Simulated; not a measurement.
# AlAs+ (quartet): correlated methods under varied settings at distance Al1–As2 = 2.582 Å

What do other methods and options give for AlAs+ (quartet) at this geometry, and how long do they take?

The runs use an electronic-structure code, Gaussian basis; the settings change from run to run.

16 further runs of the same task are left out: 2 for a known fault of the program, 13 that didn't finish, 1 set aside as unsound or not needed.

## (1) The system

The geometry derives from a PBE0/def2-TZVP stationary point (not a proven minimum). One bond is set to the value named and the two fragments are kept rigid. No spin-orbit coupling is included. The filled d shell of As may be among the frozen orbitals whatever the setting's name suggests; the logs give the count.

2 atoms, charge 1, spin multiplicity 4.

Atoms are counted from 1 here; the program's logs count them from 0.

Bond lengths: Al1–As2 2.582 Å.

## (2) NEVPT4(SD)(3,7)/cc-pVDZ

The input, in.yaml:

```yaml
crystal:
  periodic: [false, false, false]
  atoms:
    - {symbol: Al, position_ang: [0.000000, 0.000000, 0.000000]}
    - {symbol: As, position_ang: [0.000000, 0.000000, 2.582200]}
basis:
  gaussian: {orbitals: cc-pVDZ}
total_charge: 1
magnetization: {spin_polarized: false, initial_magnetization: 3}
correlation: {method: fic_nevpt4_sd, electrons: outside_noble_gas, active_space: {window: {electrons: 3, orbitals: 7}}}
```

Run with:

```sh
$ dft run in.yaml --threads 1 --pin off --events-out ev --progress --plain --max-ram 2393MiB
```

What it wrote:

```text
Functional definition: HF
  name "HF"
  cite "Fock, Z. Phys. 61, 126 (1930) doi:10.1007/BF01340294"
  parent pbe
  exchange = exact_x
  correlation = 0
511 factors; integrals over basis functions are off by at most 7.8e-4 eV
mean field evaluation 1: about -67370.1550 eV, gradient 8.1e0 eV
mean field evaluation 2: about -67370.1575 eV, gradient 8.1e0 eV
mean field evaluation 4: about -67370.7722 eV, gradient 8.9e-1 eV
mean field evaluation 8: about -67370.8059 eV, gradient 5.2e-2 eV
mean field -67370.80603271 eV, -2475.8314561296 hartree, gradient 4.0e-6 eV, S^2 3.750000; 0 other end points of the search recorded, 0 dependent functions left out
reference -67370.80603271 eV, -2475.8314561296 hartree; 24, 21 occupied and 21, 24 virtual orbitals, 511 factors
state -67371.03236627 eV, -2475.8397737347 hartree
state -67371.03236627 eV, -2475.8397737347 hartree; corrected -67374.04796619 eV, -2475.9505949877 hartree
Total energy: -67374.04796619 eV, -2475.9505949877 hartree
```

Wall time 2.9 s (1 thread of Arm Neoverse V2, shared host).

From the report: 19 determinants; active occupations 1.00, 1.00, 0.99, 0.01, 0.00, 0.00, 0.00.

## (3) CASSCF(3,8)/def2-mTZVP

The input, in.yaml:

```yaml
crystal:
  periodic: [false, false, false]
  atoms:
    - {symbol: Al, position_ang: [0.000000, 0.000000, 0.000000]}
    - {symbol: As, position_ang: [0.000000, 0.000000, 2.582200]}
basis:
  gaussian: {orbitals: def2-mTZVP}
total_charge: 1
magnetization: {spin_polarized: false, initial_magnetization: 3}
correlation: {active_space: {window: {electrons: 3, orbitals: 8}, states: [{multiplicity: 4, weights: [0.5, 1, 1, 0.5]}]}}
output: {forces: true}
```

Same command.

What it wrote:

```text
Functional definition: HF
  name "HF"
  cite "Fock, Z. Phys. 61, 126 (1930) doi:10.1007/BF01340294"
  parent pbe
  exchange = exact_x
  correlation = 0
782 factors; integrals over basis functions are off by at most 1.7e-7 eV
mean field evaluation 1: about -67370.7407 eV, gradient 1.1e1 eV
mean field evaluation 2: about -67370.7550 eV, gradient 1.1e1 eV
mean field evaluation 4: about -67371.4382 eV, gradient 9.6e-1 eV
mean field evaluation 8: about -67371.4686 eV, gradient 3.2e-1 eV
mean field evaluation 16: about -67371.4775 eV, gradient 2.6e-6 eV
mean field -67371.47747120 eV, -2475.8561310389 hartree, gradient 3.9e-6 eV, S^2 3.750000; 1 other end points of the search recorded, 0 dependent functions left out
reference -67371.47747120 eV, -2475.8561310389 hartree; 24, 21 occupied and 34, 37 virtual orbitals, 782 factors
state -67371.43317892 eV, -2475.8545033278 hartree
state -67368.14687693 eV, -2475.7337339571 hartree
state -67368.14687693 eV, -2475.7337339571 hartree
state -67367.02532993 eV, -2475.6925178650 hartree
the calculation of the forces begins
Total energy: -67368.50766943 eV, -2475.7469928368 hartree
Atom 0 at     0.000000     0.000000     0.000000 Å, force    -0.000000     0.000000    -0.621776 eV/Å
Atom 1 at     0.000000     0.000000     2.582200 Å, force     0.000000    -0.000000     0.621776 eV/Å
Dipole moment:    -0.000000     0.000000    -0.766295 e Å
```

Wall time 6 s (1 thread of Arm Neoverse V2, shared host).

From the report: 56 determinants; active occupations (of the averaged states) 0.91, 0.91, 0.42, 0.42, 0.32, 0.01, 0.00, 0.00.

## (4) HF/cc-pVDZ

The input, in.yaml:

```yaml
crystal:
  periodic: [false, false, false]
  atoms:
    - {symbol: Al, position_ang: [0.000000, 0.000000, 0.000000]}
    - {symbol: As, position_ang: [0.000000, 0.000000, 2.582200]}
basis:
  gaussian: {orbitals: cc-pVDZ}
total_charge: 1
magnetization: {spin_polarized: true, initial_magnetization: 3}
hamiltonian: {xc: hf, pseudopotentials: {relativity: scalar}}
scf: {lower_state_search: off}
output: {orbitals: {seedname: orbitals}}
```

Launched as before.

What it wrote:

```text
Functional definition: HF
  name "HF"
  cite "Fock, Z. Phys. 61, 126 (1930) doi:10.1007/BF01340294"
  parent pbe
  exchange = exact_x
  correlation = 0
these checks for a lower state are left out or cut short: stability, starts, cluster_reference, orbital_swaps, neighbouring_geometries, increment
512 factors; integrals over basis functions are off by at most 8.1e-4 eV
mean field evaluation 1: about -67908.7763 eV, gradient 8.7e0 eV
mean field evaluation 2: about -67908.7780 eV, gradient 8.7e0 eV
mean field evaluation 4: about -67909.7496 eV, gradient 1.2e0 eV
mean field evaluation 8: about -67909.7974 eV, gradient 2.4e-3 eV
mean field -67909.79737190 eV, -2495.6390225033 hartree, gradient 4.2e-6 eV, S^2 3.798881; 0 other end points of the search recorded, 0 dependent functions left out
reference -67909.79737190 eV, -2495.6390225033 hartree; 24, 21 occupied and 21, 24 virtual orbitals, 512 factors
Total energy: -67909.79737190 eV, -2495.6390225033 hartree
Relativity: scalar
Checks for a lower state left out: stability, starts, cluster_reference, orbital_swaps, neighbouring_geometries, increment
```

Run time: 0.45 s. Hardware: 1 thread of Arm Neoverse V2, shared host.

From the report: ⟨S²⟩ of the determinant 3.799 (pure quartet: 3.75).

## (5) CISD/pcseg-2

The input, in.yaml:

```yaml
crystal:
  periodic: [false, false, false]
  atoms:
    - {symbol: Al, position_ang: [0.000000, 0.000000, 0.000000]}
    - {symbol: As, position_ang: [0.000000, 0.000000, 2.582200]}
basis:
  gaussian: {orbitals: pcseg-2}
total_charge: 1
magnetization: {spin_polarized: false, initial_magnetization: 3}
correlation: {active_space: {ras: {orbitals: [2, 3, 53], electrons: 7, max_holes: 2, max_particles: 2}, fixed_orbitals: true}}
output: {forces: true}
```

The command is unchanged.

What it wrote:

```text
Functional definition: HF
  name "HF"
  cite "Fock, Z. Phys. 61, 126 (1930) doi:10.1007/BF01340294"
  parent pbe
  exchange = exact_x
  correlation = 0
524 factors; integrals over basis functions are off by at most 5.5e-4 eV
mean field evaluation 1: about -67371.1464 eV, gradient 1.1e1 eV
mean field evaluation 2: about -67371.1975 eV, gradient 1.1e1 eV
mean field evaluation 4: about -67371.8968 eV, gradient 1.1e0 eV
mean field evaluation 8: about -67371.9242 eV, gradient 2.9e-1 eV
mean field evaluation 16: about -67371.9321 eV, gradient 2.7e-6 eV
mean field -67371.93211492 eV, -2475.8728388876 hartree, gradient 2.8e-6 eV, S^2 3.750000; 0 other end points of the search recorded, 0 dependent functions left out
reference -67371.93211492 eV, -2475.8728388876 hartree; 24, 21 occupied and 53, 56 virtual orbitals, 524 factors
state -67375.58785962 eV, -2476.0071850273 hartree
the calculation of the forces begins
Total energy: -67375.58785962 eV, -2476.0071850273 hartree
Atom 0 at     0.000000     0.000000     0.000000 Å, force    -0.000000    -0.000000    -0.301102 eV/Å
Atom 1 at     0.000000     0.000000     2.582200 Å, force     0.000000     0.000000     0.301102 eV/Å
Dipole moment:     0.000000    -0.000000    -1.041577 e Å
```

Run time: 11 s. Hardware: 1 thread of Arm Neoverse V2, shared host; peak memory 0.46 GiB.

From the report: 40,578 determinants.

## (6) CCSDT(Q)/B on UHF/cc-pVDZ

The input, in.yaml:

```yaml
crystal:
  periodic: [false, false, false]
  atoms:
    - {symbol: Al, position_ang: [0.000000, 0.000000, 0.000000]}
    - {symbol: As, position_ang: [0.000000, 0.000000, 2.582200]}
basis:
  gaussian: {orbitals: cc-pVDZ}
total_charge: 1
magnetization: {spin_polarized: true, initial_magnetization: 3}
hamiltonian: {pseudopotentials: {relativity: none}}
correlation: {method: ccsdt_q_b, electrons: outside_noble_gas}
accuracy: high
output: {forces: true}
```

The command is unchanged.

What it wrote:

```text
Functional definition: HF
  name "HF"
  cite "Fock, Z. Phys. 61, 126 (1930) doi:10.1007/BF01340294"
  parent pbe
  exchange = exact_x
  correlation = 0
836 factors; integrals over basis functions are off by at most 4.5e-9 eV
mean field evaluation 1: about -67369.9289 eV, gradient 8.7e0 eV
mean field evaluation 2: about -67369.9813 eV, gradient 8.7e0 eV
mean field evaluation 4: about -67370.9460 eV, gradient 1.2e0 eV
mean field evaluation 8: about -67370.9960 eV, gradient 4.6e-2 eV
mean field evaluation 16: about -67370.9961 eV, gradient 1.9e-8 eV
mean field evaluation 32: about -67361.0766 eV, gradient 1.3e1 eV
mean field evaluation 64: about -67362.7430 eV, gradient 7.4e-1 eV
mean field evaluation 96: about -67368.3865 eV, gradient 8.9e0 eV
mean field evaluation 128: about -67367.0357 eV, gradient 5.1e-1 eV
mean field evaluation 160: about -67367.2991 eV, gradient 6.5e-1 eV
mean field -67370.99613945 eV, -2475.8384424233 hartree, gradient 4.1e-8 eV, S^2 3.798713; 1 other end points of the search recorded, 0 dependent functions left out
19 core orbitals not correlated: weight in the atoms' cores, before any rotation towards them, 1.000 or more for the frozen orbitals, at most 0.000 for the correlated occupied ones
reference -67370.99613945 eV, -2475.8384424233 hartree; 5, 2 occupied and 21, 24 virtual orbitals, 836 factors
second order -2.37770423 eV of doubles, -0.00000000 eV of singles
cycle   1  -2.87403506 eV  change   -5.0e-1 eV  update   7.6e-2
cycle   2  -3.17245386 eV  change   -3.0e-1 eV  update   3.9e-2
cycle   3  -3.22269656 eV  change   -5.0e-2 eV  update   1.8e-2
cycle   4  -3.23195142 eV  change   -9.3e-3 eV  update   8.6e-3
cycle   5  -3.23262404 eV  change   -6.7e-4 eV  update   3.5e-3
cycle   6  -3.23242382 eV  change    2.0e-4 eV  update   1.8e-3
cycle   7  -3.23305827 eV  change   -6.3e-4 eV  update   8.4e-4
cycle   8  -3.23343813 eV  change   -3.8e-4 eV  update   4.5e-4
cycle   9  -3.23321825 eV  change    2.2e-4 eV  update   2.2e-4
cycle  10  -3.23318113 eV  change    3.7e-5 eV  update   8.5e-5
cycle  11  -3.23323527 eV  change   -5.4e-5 eV  update   4.0e-5
cycle  12  -3.23324203 eV  change   -6.8e-6 eV  update   2.2e-5
cycle  13  -3.23324245 eV  change   -4.3e-7 eV  update   7.8e-6
cycle  14  -3.23323806 eV  change    4.4e-6 eV  update   3.5e-6
cycle  15  -3.23323670 eV  change    1.4e-6 eV  update   1.4e-6
cycle  16  -3.23323705 eV  change   -3.5e-7 eV  update   5.9e-7
cycle  17  -3.23323727 eV  change   -2.1e-7 eV  update   2.8e-7
cycle  18  -3.23323736 eV  change   -9.9e-8 eV  update   1.3e-7
cycle  19  -3.23323737 eV  change   -1.6e-9 eV  update   6.2e-8
cycle  20  -3.23323734 eV  change    2.4e-8 eV  update   3.3e-8
cycle  21  -3.23323735 eV  change   -5.9e-9 eV  update   2.6e-8
cycle  22  -3.23323735 eV  change   -1.5e-9 eV  update   1.1e-8
cycle  23  -3.23323735 eV  change   -5.2e-9 eV  update   5.4e-9
cycle  24  -3.23323736 eV  change   -2.2e-9 eV  update   2.6e-9
cycle  25  -3.23323736 eV  change   2.1e-10 eV  update   1.5e-9
cycle  26  -3.23323736 eV  change   4.1e-10 eV  update  6.2e-10
perturbative correction -0.00519609 eV, -0.0001909527 hartree
the calculation of the forces begins
Total energy: -67374.23457289 eV, -2475.9574526573 hartree
Atom 0 at     0.000000     0.000000     0.000000 Å, force     0.000000    -0.000000    -0.560128 eV/Å
Atom 1 at     0.000000     0.000000     2.582200 Å, force    -0.000000     0.000000     0.560128 eV/Å
Dipole moment:     0.000000    -0.000000    -1.024261 e Å
```

Run time: 24 s. Hardware: 1 thread of Arm Neoverse V2, shared host; peak memory 0.42 GiB.

From the report: ⟨S²⟩ of the determinant 3.799 (pure quartet: 3.75); correlation -3.2384 eV; T1 0.026; largest double amplitude 0.10.

## (7) The runs in one table

Where basis and cores are those of an earlier FCI/cc-pVDZ run (-67374.2227 eV), and the state is the same kind, the miss against it is given.

| level | correlated | functions | energy (eV) | from FCI (meV) | time |
| --- | --- | --- | --- | --- | --- |
| NEVPT4(SD)(3,7)/cc-pVDZ | outside noble gas | 45 | -67374.0480 | 174.7 | 2.9 s |
| CASSCF(3,8)/def2-mTZVP (mean of several states) |  | 58 | -67368.5077 |  | 6 s |
| HF/cc-pVDZ (relativity set) |  | 45 | -67909.7974 |  | 0.45 s |
| CISD/pcseg-2 | outside noble gas | 77 | -67375.5879 |  | 11 s |
| CCSDT(Q)/B on UHF/cc-pVDZ | outside noble gas | 45 | -67374.2346 |  | 24 s |

## (8) Results

| quantity | value |
| --- | --- |
| runs | 5 |
| quickest | HF/cc-pVDZ (relativity set), 0.45 s |
| slowest | CCSDT(Q)/B on UHF/cc-pVDZ, 24 s |

What this shows: Total energies in different bases, with other cores or another treatment of relativity can't be set against each other. CCSDT(Q)/B on UHF/cc-pVDZ took 52 times as long as HF/cc-pVDZ (relativity set); the jobs differ in more than the method.
